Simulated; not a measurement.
# GeNH4 (doublet): correlated methods under varied settings

Aim: run GeNH4 (doublet) at one geometry under a spread of methods and options, and see what each costs and gives.

The runs use an electronic-structure code, Gaussian basis; the settings change from run to run.

24 further runs of the same task are left out: 1 for a known fault of the program, 12 that didn't finish, 11 set aside as unsound or not needed.

## 1. The system

The geometry is a PBE0/def2-TZVP stationary point (not a proven minimum). No spin-orbit coupling is included. The filled d shell of Ge may be among the frozen orbitals whatever the setting's name suggests; the logs give the count.

6 atoms, charge 0, spin multiplicity 2.

Atoms are counted from 1 here; the program's logs count them from 0.

Bond lengths: Ge1–N2 1.869 Å, Ge1–H3 1.542 Å, Ge1–H4 1.537 Å, Ge1–H5 1.537 Å, N2–H6 1.025 Å. Angles: N2–Ge1–H3 114.2°, N2–Ge1–H4 106.3°, N2–Ge1–H5 106.3°, H3–Ge1–H4 110.0°, H3–Ge1–H5 110.0°, H4–Ge1–H5 109.9°, Ge1–N2–H6 109.8°.

As a file:

```xyz
6

Ge    0.0000    0.0132    0.2966
N     0.0000   -0.1277   -1.5671
H     0.0000    1.4630    0.8219
H     1.2578   -0.7228    0.7840
H    -1.2578   -0.7228    0.7840
H     0.0000    0.8080   -1.9853
```

## 2. CISD/6-31G

The input, in.yaml:

```yaml
crystal:
  periodic: [false, false, false]
  atoms:
    - {symbol: Ge, position_ang: [0.000000, 0.013176, 0.296556]}
    - {symbol: N, position_ang: [0.000000, -0.127734, -1.567079]}
    - {symbol: H, position_ang: [0.000000, 1.462996, 0.821916]}
    - {symbol: H, position_ang: [1.257753, -0.722789, 0.783980]}
    - {symbol: H, position_ang: [-1.257753, -0.722789, 0.783980]}
    - {symbol: H, position_ang: [0.000000, 0.808032, -1.985333]}
basis:
  gaussian: {orbitals: 6-31G, fitting: {mean_field: def2-universal-jkfit}}
magnetization: {spin_polarized: false, initial_magnetization: 1}
correlation: {active_space: {ras: {orbitals: [6, 1, 24], electrons: 13, max_holes: 2, max_particles: 2}, fixed_orbitals: true}}
```

Run with:

```bash
$ dft run in.yaml --threads 1 --pin off --events-out ev --progress --plain --max-ram 2393MiB
```

The program printed:

```text
Functional definition: HF
  name "HF"
  cite "Fock, Z. Phys. 61, 126 (1930) doi:10.1007/BF01340294"
  parent pbe
  exchange = exact_x
  correlation = 0
415 factors; integrals over basis functions are off by at most 8.1e-2 eV
mean field evaluation 1: about -58004.1467 eV, gradient 2.3e1 eV
mean field evaluation 2: about -58005.7432 eV, gradient 1.7e1 eV
mean field evaluation 4: about -58006.6193 eV, gradient 7.5e-1 eV
mean field evaluation 8: about -58004.0721 eV, gradient 1.2e1 eV
mean field evaluation 16: about -58006.5134 eV, gradient 3.2e0 eV
mean field -58006.62329246 eV, -2131.7040876964 hartree, gradient 1.6e-6 eV, S^2 0.750000; 6 other end points of the search recorded, 0 dependent functions left out
reference -58006.62329246 eV, -2131.7040876964 hartree; 22, 21 occupied and 24, 25 virtual orbitals, 415 factors
state -58010.99852462 eV, -2131.8648745129 hartree
Total energy: -58010.99852462 eV, -2131.8648745129 hartree
```

It took 3.5 s on 1 thread of AMD EPYC 7R43, shared host.

From the report: 29,018 determinants.

## 3. CCSD(T) on UHF/6-31G

in.yaml: that of step 2 with these lines changed.

```diff
@@ -10,4 +10,5 @@
 basis:
-  gaussian: {orbitals: 6-31G, fitting: {mean_field: def2-universal-jkfit}}
-magnetization: {spin_polarized: false, initial_magnetization: 1}
-correlation: {active_space: {ras: {orbitals: [6, 1, 24], electrons: 13, max_holes: 2, max_particles: 2}, fixed_orbitals: true}}
+  gaussian: {orbitals: 6-31G}
+magnetization: {spin_polarized: true, initial_magnetization: 1}
+correlation: {method: ccsd_t, electrons: valence}
+output: {forces: true}
```

The command is unchanged.

The program printed, shortened:

```text
Functional definition: HF
  name "HF"
  cite "Fock, Z. Phys. 61, 126 (1930) doi:10.1007/BF01340294"
  parent pbe
[...]
511 factors; integrals over basis functions are off by at most 4.0e-4 eV
[...]
mean field -58006.68704990 eV, -2131.7064307390 hartree, gradient 5.8e-6 eV, S^2 0.760795; 4 other end points of the search recorded, 0 dependent functions left out
[...]
Atom 2 at     0.000000     1.462996     0.821916 Å, force     0.000000     0.320939     0.134810 eV/Å
Atom 3 at     1.257753    -0.722789     0.783980 Å, force     0.224039    -0.123009     0.110373 eV/Å
Atom 4 at    -1.257753    -0.722789     0.783980 Å, force    -0.224039    -0.123009     0.110373 eV/Å
Atom 5 at     0.000000     0.808032    -1.985333 Å, force    -0.000000     0.454007    -0.735985 eV/Å
Dipole moment:     0.000000     0.380413     0.226681 e Å
```

Wall time 8.5 s (1 thread of AMD EPYC 7R43, shared host).

From the report: ⟨S²⟩ of the determinant 0.761 (pure doublet: 0.75); correlation -8.6989 eV; T1 0.011; largest double amplitude 0.03.

## 4. HF/def2-mTZVP

in.yaml: that of step 3 with these lines changed.

```diff
@@ -10,5 +10,6 @@
 basis:
-  gaussian: {orbitals: 6-31G}
+  gaussian: {orbitals: def2-mTZVP}
 magnetization: {spin_polarized: true, initial_magnetization: 1}
-correlation: {method: ccsd_t, electrons: valence}
-output: {forces: true}
+hamiltonian: {xc: hf}
+scf: {lower_state_search: off}
+output: {orbitals: {seedname: orbitals}}
```

Launched as before.

The program printed, shortened:

```text
Functional definition: HF
  name "HF"
  cite "Fock, Z. Phys. 61, 126 (1930) doi:10.1007/BF01340294"
  parent pbe
[...]
639 factors; integrals over basis functions are off by at most 1.2e-3 eV
[...]
mean field -58017.42951497 eV, -2132.1012090491 hartree, gradient 2.9e-6 eV, S^2 0.761232; 0 other end points of the search recorded, 0 dependent functions left out
reference -58017.42951497 eV, -2132.1012090491 hartree; 22, 21 occupied and 45, 46 virtual orbitals, 639 factors
Total energy: -58017.42951497 eV, -2132.1012090491 hartree
Checks for a lower state left out: stability, starts, cluster_reference, orbital_swaps, neighbouring_geometries, increment
```

Wall time 0.78 s (1 thread of AMD EPYC 7R43, shared host).

From the report: ⟨S²⟩ of the determinant 0.761 (pure doublet: 0.75).

## 5. CCSD on UHF/cc-pVDZ

in.yaml: that of step 4 with these lines changed.

```diff
@@ -10,6 +10,6 @@
 basis:
-  gaussian: {orbitals: def2-mTZVP}
+  gaussian: {orbitals: cc-pVDZ}
 magnetization: {spin_polarized: true, initial_magnetization: 1}
-hamiltonian: {xc: hf}
-scf: {lower_state_search: off}
-output: {orbitals: {seedname: orbitals}}
+hamiltonian: {pseudopotentials: {relativity: none}}
+correlation: {method: ccsd, electrons: outside_noble_gas}
+output: {forces: true}
```

Launched as before.

The program printed:

```text
Functional definition: HF
  name "HF"
  cite "Fock, Z. Phys. 61, 126 (1930) doi:10.1007/BF01340294"
  parent pbe
  exchange = exact_x
  correlation = 0
635 factors; integrals over basis functions are off by at most 1.2e-3 eV
mean field evaluation 1: about -58013.9992 eV, gradient 1.7e1 eV
mean field evaluation 2: about -58014.0023 eV, gradient 1.7e1 eV
mean field evaluation 4: about -58016.2530 eV, gradient 2.3e0 eV
mean field evaluation 8: about -58016.3333 eV, gradient 1.9e-3 eV
mean field evaluation 16: about -58016.3279 eV, gradient 2.4e-1 eV
mean field evaluation 32: about -58015.9840 eV, gradient 7.7e0 eV
mean field evaluation 64: about -58011.7880 eV, gradient 5.1e0 eV
mean field -58016.33333283 eV, -2132.0609250985 hartree, gradient 2.2e-6 eV, S^2 0.760259; 4 other end points of the search recorded, 0 dependent functions left out
determinant -58016.33333283 eV, -2132.0609250985 hartree, with singles and doubles -58023.84009038 eV, -2132.3367933502 hartree
determinant -58014.87428728 eV, -2132.0073061632 hartree, with singles and doubles -58022.38155042 eV, -2132.2831929952 hartree
15 core orbitals not correlated: weight in the atoms' cores, before any rotation towards them, 0.997 or more for the frozen orbitals, at most 0.002 for the correlated occupied ones
reference -58016.33333283 eV, -2132.0609250985 hartree; 7, 6 occupied and 39, 40 virtual orbitals, 635 factors
second order -6.44961360 eV of doubles, -0.00000000 eV of singles
cycle   1  -7.50699302 eV  change   -2.4e-4 eV  update   7.5e-4
cycle   2  -7.50722948 eV  change   -2.4e-4 eV  update   5.1e-4
cycle   3  -7.50721789 eV  change    1.2e-5 eV  update   2.3e-4
cycle   4  -7.50723735 eV  change   -1.9e-5 eV  update   8.3e-5
cycle   5  -7.50734412 eV  change   -1.1e-4 eV  update   2.2e-5
cycle   6  -7.50738424 eV  change   -4.0e-5 eV  update   7.1e-6
cycle   7  -7.50738045 eV  change    3.8e-6 eV  update   2.1e-6
cycle   8  -7.50737749 eV  change    3.0e-6 eV  update   9.0e-7
cycle   9  -7.50737750 eV  change   -5.6e-9 eV  update   3.4e-7
the calculation of the forces begins
Total energy: -58023.84071034 eV, -2132.3368161330 hartree
Atom 0 at     0.000000     0.013176     0.296556 Å, force     0.000000     0.052345     0.371813 eV/Å
Atom 1 at     0.000000    -0.127734    -1.567079 Å, force    -0.000000    -0.479311    -0.377765 eV/Å
Atom 2 at     0.000000     1.462996     0.821916 Å, force     0.000000     0.083966     0.080884 eV/Å
Atom 3 at     1.257753    -0.722789     0.783980 Å, force     0.082896    -0.043328     0.064093 eV/Å
Atom 4 at    -1.257753    -0.722789     0.783980 Å, force    -0.082896    -0.043328     0.064093 eV/Å
Atom 5 at     0.000000     0.808032    -1.985333 Å, force     0.000000     0.429656    -0.203119 eV/Å
Dipole moment:     0.000000     0.282232     0.118114 e Å
```

It took 9 s on 1 thread of AMD EPYC 7R43, shared host.

From the report: ⟨S²⟩ of the determinant 0.760 (pure doublet: 0.75); correlation -7.5074 eV; T1 0.014; largest double amplitude 0.03.

## 6. HF/cc-pVDZ

in.yaml: that of step 5 with these lines changed.

```diff
@@ -11,5 +11,4 @@
   gaussian: {orbitals: cc-pVDZ}
-magnetization: {spin_polarized: true, initial_magnetization: 1}
-hamiltonian: {pseudopotentials: {relativity: none}}
-correlation: {method: ccsd, electrons: outside_noble_gas}
-output: {forces: true}
+magnetization: {spin_polarized: false, initial_magnetization: 1}
+hamiltonian: {xc: hf}
+output: {orbitals: {seedname: orbitals}}
```

Launched as before.

The program printed, shortened:

```text
Functional definition: HF
  name "HF"
  cite "Fock, Z. Phys. 61, 126 (1930) doi:10.1007/BF01340294"
  parent pbe
[...]
635 factors; integrals over basis functions are off by at most 1.2e-3 eV
[...]
mean field -58016.21618644 eV, -2132.0566200481 hartree, gradient 5.7e-6 eV, S^2 0.750000; 0 other end points of the search recorded, 0 dependent functions left out
reference -58016.21618644 eV, -2132.0566200481 hartree; 22, 21 occupied and 39, 40 virtual orbitals, 635 factors
Total energy: -58016.21618644 eV, -2132.0566200481 hartree
```

Run time: 1.2 s. Hardware: 1 thread of AMD EPYC 7R43, shared host.

## 7. BCCD/6-31G

in.yaml: that of step 6 with these lines changed.

```diff
@@ -10,5 +10,6 @@
 basis:
-  gaussian: {orbitals: cc-pVDZ}
-magnetization: {spin_polarized: false, initial_magnetization: 1}
-hamiltonian: {xc: hf}
-output: {orbitals: {seedname: orbitals}}
+  gaussian: {orbitals: 6-31G}
+magnetization: {spin_polarized: true, initial_magnetization: 1}
+hamiltonian: {xc: {name: B3LYP}, pseudopotentials: {relativity: scalar}}
+correlation: {method: bccd, electrons: outside_noble_gas}
+output: {forces: true}
```

Same command.

The program printed:

```text
Functional definition: B3LYP
  name "B3LYP"
  cite "Stephens, Devlin, Chabalowski & Frisch, J. Phys. Chem. 98, 11623 (1994) doi:10.1021/j100096a001"
  cite "Becke, Phys. Rev. A 38, 3098 (1988) doi:10.1103/PhysRevA.38.3098"
  cite "Lee, Yang & Parr, Phys. Rev. B 37, 785 (1988) doi:10.1103/PhysRevB.37.785"
  cite "Vosko, Wilk & Nusair, Can. J. Phys. 58, 1200 (1980) doi:10.1139/p80-159"
  parameter a0 = 0.2
  parameter ax = 0.72
  parameter ac = 0.81
  exchange = (1 - a0 - ax)*slater_x + ax*b88_x + a0*exact_x
  correlation = (1 - ac)*vwn_rpa_c + ac*lyp_c
514 factors; integrals over basis functions are off by at most 3.9e-4 eV
mean field evaluation 1: about -58530.4877 eV, gradient 3.1e1 eV
mean field evaluation 2: about -58530.5375 eV, gradient 3.1e1 eV
mean field evaluation 4: about -58535.0733 eV, gradient 2.3e0 eV
mean field evaluation 8: about -58535.1442 eV, gradient 8.5e-2 eV
mean field evaluation 16: about -58535.1443 eV, gradient 2.3e-5 eV
mean field -58535.14430045 eV, -2151.1268764958 hartree, gradient 7.7e-6 eV, S^2 0.753524; 2 other end points of the search recorded, 0 dependent functions left out
15 core orbitals not correlated: weight in the atoms' cores, before any rotation towards them, 0.993 or more for the frozen orbitals, at most 0.004 for the correlated occupied ones
reference -58479.62648172 eV, -2149.0866342886 hartree; 7, 6 occupied and 24, 25 virtual orbitals, 514 factors
second order -4.14678654 eV of doubles, -0.31161480 eV of singles
cycle   1  -4.76822538 eV  change   -3.2e-1 eV  update   6.5e-2
cycle   2  -4.96161354 eV  change   -1.9e-1 eV  update   2.3e-2
cycle   3  -5.03537792 eV  change   -7.4e-2 eV  update   1.0e-2
cycle   4  -5.04015270 eV  change   -4.8e-3 eV  update   3.6e-3
cycle   5  -5.04103111 eV  change   -8.8e-4 eV  update   1.8e-3
cycle   6  -5.04167461 eV  change   -6.4e-4 eV  update   8.0e-4
cycle   7  -5.04187067 eV  change   -2.0e-4 eV  update   3.1e-4
cycle   8  -5.04190292 eV  change   -3.2e-5 eV  update   1.5e-4
cycle   9  -5.04189198 eV  change    1.1e-5 eV  update   6.2e-5
cycle  10  -5.04188566 eV  change    6.3e-6 eV  update   2.3e-5
cycle  11  -5.04188928 eV  change   -3.6e-6 eV  update   7.7e-6
cycle  12  -5.04188857 eV  change    7.1e-7 eV  update   2.9e-6
cycle  13  -5.04188886 eV  change   -2.9e-7 eV  update   1.1e-6
cycle  14  -5.04188839 eV  change    4.7e-7 eV  update   5.0e-7
the calculation of the forces begins
Total energy: -58484.66837010 eV, -2149.2719202693 hartree
Relativity: scalar
Atom 0 at     0.000000     0.013176     0.296556 Å, force     0.000000    -0.267508     0.949400 eV/Å
Atom 1 at     0.000000    -0.127734    -1.567079 Å, force    -0.000000    -0.239318    -0.551236 eV/Å
Atom 2 at     0.000000     1.462996     0.821916 Å, force     0.000000     0.287307     0.107802 eV/Å
Atom 3 at     1.257753    -0.722789     0.783980 Å, force     0.190923    -0.100614     0.095713 eV/Å
Atom 4 at    -1.257753    -0.722789     0.783980 Å, force    -0.190923    -0.100614     0.095713 eV/Å
Atom 5 at     0.000000     0.808032    -1.985333 Å, force     0.000000     0.420747    -0.697392 eV/Å
Dipole moment:    -0.000000     0.383748     0.231781 e Å
```

Wall time 7 s (1 thread of AMD EPYC 7R43, shared host).

From the report: ⟨S²⟩ of the determinant 0.754 (pure doublet: 0.75); correlation -5.0419 eV; largest double amplitude 0.03.

[end of part 1 of 3]
